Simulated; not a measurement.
# Te3As2 (100): surface energy and levels

The task, for Te3As2: cut the (100) surface, relax it and get its surface energy and levels.

Method: DFT PBE, scalar-relativistic, plane waves, PAW.

2 further runs of the same task are left out: 2 set aside as unsound or not needed.

## Step 1: The starting structure

The structure is monoclinic, space group C2/m (No. 12). The conventional cell has a = 15.005 Å, b = 4.070 Å, c = 10.148 Å, α = 90.00°, β = 95.73°, γ = 90.00°. Te (site symmetry m) has 3 As at 2.77 to 2.99 Å in its first shell of neighbours. Te (site symmetry m) is surrounded by 3 As at 2.66 to 2.98 Å. Te (site symmetry m) is surrounded by 3 As at 2.80 to 2.84 Å. Around As (site symmetry m) lie 6 Te at 2.80 to 2.99 Å. Around As (site symmetry m) lie 3 Te at 2.66 to 2.77 Å.

Structure file:

```cif
data_structure
_symmetry_space_group_name_H-M 'P 1'
_symmetry_Int_Tables_number 1
_cell_length_a 7.7736
_cell_length_b 7.7736
_cell_length_c 10.1481
_cell_angle_alpha 95.527
_cell_angle_beta 95.527
_cell_angle_gamma 30.351
_cell_volume 308.32
loop_
_atom_site_label
_atom_site_type_symbol
_atom_site_fract_x
_atom_site_fract_y
_atom_site_fract_z
_atom_site_occupancy
Te1 Te 0.04239 0.04239 0.28680 1
Te2 Te 0.95761 0.95761 0.71320 1
Te3 Te 0.78203 0.78203 0.33543 1
Te4 Te 0.21797 0.21797 0.66457 1
Te5 Te 0.36964 0.36964 0.03087 1
Te6 Te 0.63036 0.63036 0.96913 1
As1 As 0.20572 0.20572 0.14069 1
As2 As 0.79428 0.79428 0.85931 1
As3 As 0.62545 0.62545 0.43793 1
As4 As 0.37455 0.37455 0.56207 1
```

This cell was relaxed beforehand with the same method: volume 30.83 Å³/atom, gap on the mesh 0.47 eV.

## Step 2: The bulk's band edges

input.yaml reads:

```yaml
crystal:
  lattice:
    - [7.502480324, -2.0349243484, -0.0337769606]
    - [7.502480324, 2.0349243484, -0.0337769606]
    - [-0.9673115816, 0.0, 10.1018429985]
  atoms:
    - { symbol: Te, position: [0.0423931924, 0.0423931924, 0.2867973224] }
    - { symbol: Te, position: [0.9576068076, 0.9576068076, 0.7132026776] }
    - { symbol: Te, position: [0.7820307726, 0.7820307726, 0.3354294123] }
    - { symbol: Te, position: [0.2179692274, 0.2179692274, 0.6645705877] }
    - { symbol: Te, position: [0.3696364989, 0.3696364989, 0.0308661848] }
    - { symbol: Te, position: [0.6303635011, 0.6303635011, 0.9691338152] }
    - { symbol: As, position: [0.2057190783, 0.2057190783, 0.1406891353] }
    - { symbol: As, position: [0.7942809217, 0.7942809217, 0.8593108647] }
    - { symbol: As, position: [0.62545308, 0.62545308, 0.4379307954] }
    - { symbol: As, position: [0.37454692, 0.37454692, 0.5620692046] }
basis:
  ecutwfc: 420
kpoints:
  mp_grid: { grid: [10, 10, 4] }
  band_path: { path: [VBM, CBM], npoints: 2 }
hamiltonian:
  xc: pbe
scf:
  occupations: { method: gaussian, width: 0.02 }
output:
  forces: true
  stress: true
  eigenvalues: true
```

On the command line:

```
$ dft run input.yaml --threads 1 --pin off --max-ram 2560MiB --backend cpu --events-out ev --progress --plain --runs-dir out
```

The program printed:

```text
Warning: RAYON_NUM_THREADS=1 ignored (pool sized by the plan → 1); use --threads N
Engine: dft, aarch64-unknown-linux-gnu
Pseudopotentials: kind: paw
Pseudopotential: Te, paw, valence charge 16, recommended cutoff 420 eV (normal), Te.paw
Pseudopotential: As, paw, valence charge 15, recommended cutoff 420 eV (normal), As.paw
Functional definition: PBE
  parameter kappa = 0.804
  parameter beta = 0.06672455060314922
  exchange = pbe_x(kappa = kappa, mu = beta*pi^2/3)
  correlation = pbe_c(beta = beta)
Crystal: 10 atoms, lattice volume = 308.316 Å³
Basis set: ecut = 420 eV, 5999 PW (Γ), exchange–correlation on 108×108×144 points (8 copies of the dense FFT grid, shifted against one another)
Bands: 94, of which v1, the nominal top of the filled ones, is band 78 counted from 1 (77 counted from 0)
Symmetry: 4 space group operations
Space group: C2/m (ITA 12), of the structure as read, at distance tolerance 6.8e-5 Å
k-points: 117 of 400
Non-local potential: Te, projectors of the file, l = 0: 2, l = 1: 2, l = 2: 2, l = 3: 2
Non-local potential: As, projectors of the file, l = 0: 2, l = 1: 2, l = 2: 3, l = 3: 1
PAW form: soft (Blöchl's): semilocal exchange-correlation on the pseudo side does not see the compensation charge
PAW one-centre angular grid: Te, 590 points (default); XC on 64 Gauss nodes
PAW one-centre angular grid: As, 590 points (default); XC on 64 Gauss nodes
Initial density: superposition of atomic densities (neutral atoms: chi_scale 0, normalization atom), corrected by the library's trained network
Initial wavefunctions: pseudopotential atomic-orbital guess
Functional: x = pbe(κ = 0.804, μ = 0.2195149727645171), c = pbe(β = 0.06672455060314922)
SCF iter   1: F=—  HF=-61304.455769 eV  |F-HF|=—  |Δ(HF+E_count)|=         —  Δρ=1.75e-3  dr2=2.77e-2  ethr=1.77e-3  ⟨swp⟩=6.2  Hψ=41638  notcnv=0  defer=188
preconditioner: auto → Resta (q_TF=auto, 2.435 Å⁻¹)  ε∞=4.4  [insulator: Δε(μ)=0.484 eV  Ē_g=8.591 eV  σ=0.020 eV  W_gap=1.00  n_scr=76 (ndim 8)  ℏωp=15.8 eV  f_vac=0.039  D(μ)=0.00/eV (n_scr^D=0)  ε∞_Penn≈4.4]
SCF iter   2: F=—  HF=-61304.449756 eV  |F-HF|=—  |Δ(HF+E_count)|=   6.01e-3  Δρ=8.81e-4  dr2=3.53e-3  ethr=1.77e-5  ⟨swp⟩=2.5  Hψ=16944  notcnv=0  defer=1121
SCF iter   3: F=—  HF=-61304.450276 eV  |F-HF|=—  |Δ(HF+E_count)|=   5.20e-4  Δρ=4.90e-4  dr2=9.09e-4  ethr=2.26e-6  ⟨swp⟩=2.0  Hψ=11997  notcnv=0  defer=1121
SCF iter   4: F=—  HF=-61304.450687 eV  |F-HF|=—  |Δ(HF+E_count)|=   4.11e-4  Δρ=1.34e-4  dr2=1.12e-4  ethr=5.83e-7  ⟨swp⟩=2.0  Hψ=13153  notcnv=0  defer=1121
SCF iter   5: F=—  HF=-61304.450725 eV  |F-HF|=—  |Δ(HF+E_count)|=   3.77e-5  Δρ=4.72e-5  dr2=1.19e-5  ethr=7.16e-8  ⟨swp⟩=2.0  Hψ=12685  notcnv=0  defer=1121
SCF iter   6: F=—  HF=-61304.450749 eV  |F-HF|=—  |Δ(HF+E_count)|=   2.38e-5  Δρ=1.66e-5  dr2=1.28e-6  ethr=7.65e-9  ⟨swp⟩=2.0  Hψ=14084  notcnv=0  defer=1121
SCF iter   7: F=—  HF=-61304.450750 eV  |F-HF|=—  |Δ(HF+E_count)|=   1.48e-6  Δρ=5.78e-6  dr2=1.81e-7  ethr=8.22e-10  ⟨swp⟩=2.0  Hψ=15493  notcnv=0  defer=1121
SCF iter   8: F=-61304.450750 eV  HF=-61304.450750 eV  |F-HF|=1.21e-8  |Δ(HF+E_count)|=   8.90e-8  Δρ=2.40e-6  dr2=3.28e-8  ethr=6.41e-11  ⟨swp⟩=11.2  Hψ=54021  notcnv=0
SCF 1 converged in 8 iterations: F = -61304.450750 eV  dr2 = 3.28e-8
NSCF: frozen V_eff on 68 k-points
NSCF: frozen V_eff on 68 k-points
NSCF: frozen V_eff on 68 k-points
NSCF: frozen V_eff on 68 k-points
NSCF: frozen V_eff on 63 k-points
NSCF: frozen V_eff on 29 k-points
NSCF: frozen V_eff on 58 k-points
```

It took 8.8 min on 1 thread of Arm Neoverse V1, shared host.

It was stopped at the time limit.

## Step 3: The bulk's band edges

Changes to input.yaml since step 2:

```diff
@@ -20,3 +20,2 @@
   mp_grid: { grid: [10, 10, 4] }
-  band_path: { path: [VBM, CBM], npoints: 2 }
 hamiltonian:
@@ -29 +28,5 @@
   eigenvalues: true
+  write_density: true
+  write_potential: true
+  elf: true
+  volumetric_format: npy
```

On the command line:

```
$ dft run input.yaml --threads 1 --pin off --max-ram 2560MiB --backend cpu --events-out ev --progress --plain --runs-dir out
```

The program printed, shortened:

```text
[...]
SCF converged after 8 iterations
Free energy (F): -61304.450750 eV
[...]
E sigma→0 (E₀):  -61304.450750 eV
Fermi energy:    8.295370 eV
[...]
--- Forces (eV/Å), atoms counted from 1 ---
  atom   1  Te     0.00004616     0.00000000    -0.00163284
  atom   2  Te    -0.00004616    -0.00000000     0.00163284
  atom   3  Te     0.00153949    -0.00000000    -0.00099339
  atom   4  Te    -0.00153949     0.00000000     0.00099339
  atom   5  Te     0.00157162    -0.00000000    -0.00052660
  atom   6  Te    -0.00157162     0.00000000     0.00052660
  atom   7  As    -0.00093303     0.00000000    -0.00026031
  atom   8  As     0.00093303     0.00000000     0.00026031
[...]
--- Stress (GPa, compression-positive) ---
        0.004604       0.000000       0.007120
        0.000000       0.003551       0.000000
        0.007121       0.000000       0.002601
  P = ⅓ Tr σ = 0.0036 GPa (0.036 kbar)
--- Band table (eV; the first three rows and the last of 117) ---
[...]
```

Run time: 4.6 min. Hardware: 1 thread of Arm Neoverse V1, shared host; peak memory 2.1 GiB.

It gives the reference energy and the valence top over the mean potential, needed to line up the bands later. Its energy with the smearing taken to zero: -6130.4451 eV/atom.

## Step 4: Cutting the (100) slab

Miller indices refer to the conventional cell of the relaxed bulk, C2/m (No. 12): a = 15.005 Å, b = 4.070 Å, c = 10.148 Å, α = 90.00°, β = 95.73°, γ = 90.00°.

The slab is a (100) slab, 8.7 Å thick as cut, with 15 Å of vacuum; its outer planes are Te (top) and Te (bottom).

The slab as cut. Layers, bottom to top:

| plane | atoms per cell | height over the lowest (Å) |
| --- | --- | --- |
| 1 | Te | 0.00 |
| 2 | Te | 1.27 |
| 3 | TeAs | 2.54 |
| 4 | TeAs | 3.80 |
| 5 | TeAs | 4.94 |
| 6 | TeAs | 6.19 |
| 7 | Te | 7.47 |
| 8 | Te | 8.73 |

## Step 5: Single point on the unrelaxed (100) slab

A dipole layer in the vacuum cancels the field that periodic copies would set up if the slab's two faces differ.

input.yaml reads:

```yaml
crystal:
  lattice:
    - [4.0698486968, 0.0, 0.0]
    - [0.0, 10.1480502394, 0.0]
    - [0.0, 0.0, 23.7309771804]
  atoms:
    - { symbol: Te, position: [0.5, 0.6456749684, 0.3160426114] }
    - { symbol: Te, position: [0.5, 0.2067579323, 0.3693854468] }
    - { symbol: As, position: [0.0, 0.3456344986, 0.4216420671] }
    - { symbol: Te, position: [0.0, 0.8761129018, 0.4247314285] }
    - { symbol: As, position: [0.5, 0.036548218, 0.472140929] }
    - { symbol: Te, position: [0.5, 0.5586219514, 0.4798480353] }
    - { symbol: Te, position: [0.0, 0.2200273996, 0.5201519647] }
    - { symbol: As, position: [0.0, 0.7421011331, 0.527859071] }
    - { symbol: Te, position: [0.5, 0.9025364492, 0.5752685715] }
    - { symbol: As, position: [0.5, 0.4330148524, 0.5783579329] }
    - { symbol: Te, position: [0.0, 0.5718914187, 0.6306145532] }
    - { symbol: Te, position: [0.0, 0.1329743827, 0.6839573886] }
basis:
  ecutwfc: 420
kpoints:
  mp_grid: { grid: [9, 4, 1] }
hamiltonian:
  xc: pbe
scf:
  occupations: { method: gaussian, width: 0.05 }
output:
  forces: true
  stress: true
  eigenvalues: true
  write_density: true
  write_potential: true
  elf: true
  volumetric_format: npy
efield:
  axis: 3
  dipole_correction: true
  ramp_width: 0.04
```

On the command line:

```
$ dft run input.yaml --threads 1 --pin off --max-ram 2560MiB --backend cpu --events-out ev --progress --plain --runs-dir out
```

The program printed, shortened:

```text
Warning: RAYON_NUM_THREADS=1 ignored (pool sized by the plan → 1); use --threads N
[...]
[... 4 set-up lines as earlier in the session ...]
[...]
Crystal: 12 atoms, lattice volume = 980.114 Å³
Basis set: ecut = 420 eV, 19135 PW (Γ), exchange–correlation on 60×144×320 points (8 copies of the dense FFT grid, shifted against one another)
Bands: 113, of which v1, the nominal top of the filled ones, is band 94 counted from 1 (93 counted from 0)
Symmetry: 2 space group operations
k-points: 15 of 36 (time reversal used)
[...]
SCF iter   1: F=—  HF=-75260.650707 eV  |F-HF|=—  |Δ(HF+E_count)|=         —  Δρ=3.27e-3  dr2=7.36e-1  ethr=1.77e-3  p=-0.000 e·Å  D=-1.09e-11 V/Å  ΔV_dip=0.00 eV  dr2_dipole=3.52e-9  V_vac-E_F(+/−)=5.43/5.43 eV  ⟨swp⟩=8.1  Hψ=6973  notcnv=0  defer=64
[...]
WARN: The output density's exchange-correlation potential varies sharply where the density is thin. Do not read a vacuum level from v_tot or v_xc, or from such a field of the output density. On a cell that repeats whose density bears no net charge and no dipole along the vacuum's axis use [...]
SCF converged after 11 iterations
Free energy (F): -75260.600265 eV
[...]
E sigma→0 (E₀):  -75260.586757 eV
Entropy (-TS):   -0.027017 eV (-2.251 meV/atom)
Fermi energy:    -0.380373 eV
Dipole field:    D = 0.000010 V/Å  (p = 0.000053 e·Å, saw-weighted, corrected)
Work function:   Φ+ = 5.6006 eV   Φ− = 5.6008 eV
Levels:          The Fermi level and band energies are counted from a zero that moves with the ramp; work functions are not
[...]
--- Forces (eV/Å), atoms counted from 1 ---
  atom   1  Te     0.00000000     0.07854020     0.50049012
  atom   2  Te     0.00000000     0.07885842     0.08401765
  atom   3  As    -0.00000000     0.08043706    -0.17794913
  atom   4  Te    -0.00000000    -0.11404182    -0.43369984
  atom   5  As    -0.00000000     0.06159308    -0.17671924
  atom   6  Te    -0.00000000    -0.00250024    -0.26756281
  atom   7  Te     0.00000000     0.00245394     0.26756357
  atom   8  As     0.00000000    -0.06156386     0.17673033
[...]
--- Stress (GPa, compression-positive) ---
       -1.335012       0.000000      -0.000000
        0.000000      -0.476648      -0.187215
       -0.000000      -0.187215      -0.358039
  P = ⅓ Tr σ = -0.7232 GPa (-7.232 kbar)
--- Band table (eV; the first three rows and the last of 15) ---
[...]
```

Run time: 5.4 min. Hardware: 1 thread of Arm Neoverse V1, shared host; peak memory 1.6 GiB.

From the log: work function 5.60 eV.

Density in a lattice plane of the grid's cell (edges 10.15 and 23.73 Å, at 0.000 of the third edge), which holds As and Te.

Ten even steps from '0' (0.00 e/Å³) to '9' (6.25 e/Å³):
```
0000000000
0000000000
0000000000
0000000000
0000000000
0920000000
0100018000
0000002000
0030000310
0091000110
0001100015
0003200015
0000000000
0000000000
0000000000
0000000000
0000000000
0000000000
0000000000
0000000000
```
Columns run along the first of these edges and rows up along the second, over one cell in 10 and 20 even steps from the bottom left corner. Atoms in the plane (fractional): As at (0.35, 0.42), Te at (0.88, 0.42), Te at (0.22, 0.52), As at (0.74, 0.53), Te at (0.57, 0.63), Te at (0.13, 0.68).

ELF in the same plane.

Ten even steps from ' ' (0.00) to '@' (0.78):
```
                    
                    
                    
..::..              
##@@@@--    ..    ..
@@..++##  @@@@++  ::
%%**##==--**::@@    
  ::..  ..++++##    
  ##++##..  --####..
  ##..++..  ::####::
++  ==%%%%..  ..**--
%%  ::**@@==  ::##--
..    ....  ......**
            ::::    
                    
                    
                    
                    
                    
                    
```
Columns run along the first of these edges and rows up along the second, over one cell in 10 and 20 even steps from the bottom left corner. Atoms in the plane (fractional): As at (0.35, 0.42), Te at (0.88, 0.42), Te at (0.22, 0.52), As at (0.74, 0.53), Te at (0.57, 0.63), Te at (0.13, 0.68).

Both are smooth fields of the valence electrons: close to the nuclei they are not physical.

The highest ELF values outside the cores: 0.84 beside Te, off the lines to its neighbours, 1.5 Å from Te; 0.81 beside As, off the lines to its neighbours, 1.0 Å from As; 0.72 on the As–Te line, 1.2 Å from As.

(Continued in part 2 of 2.)
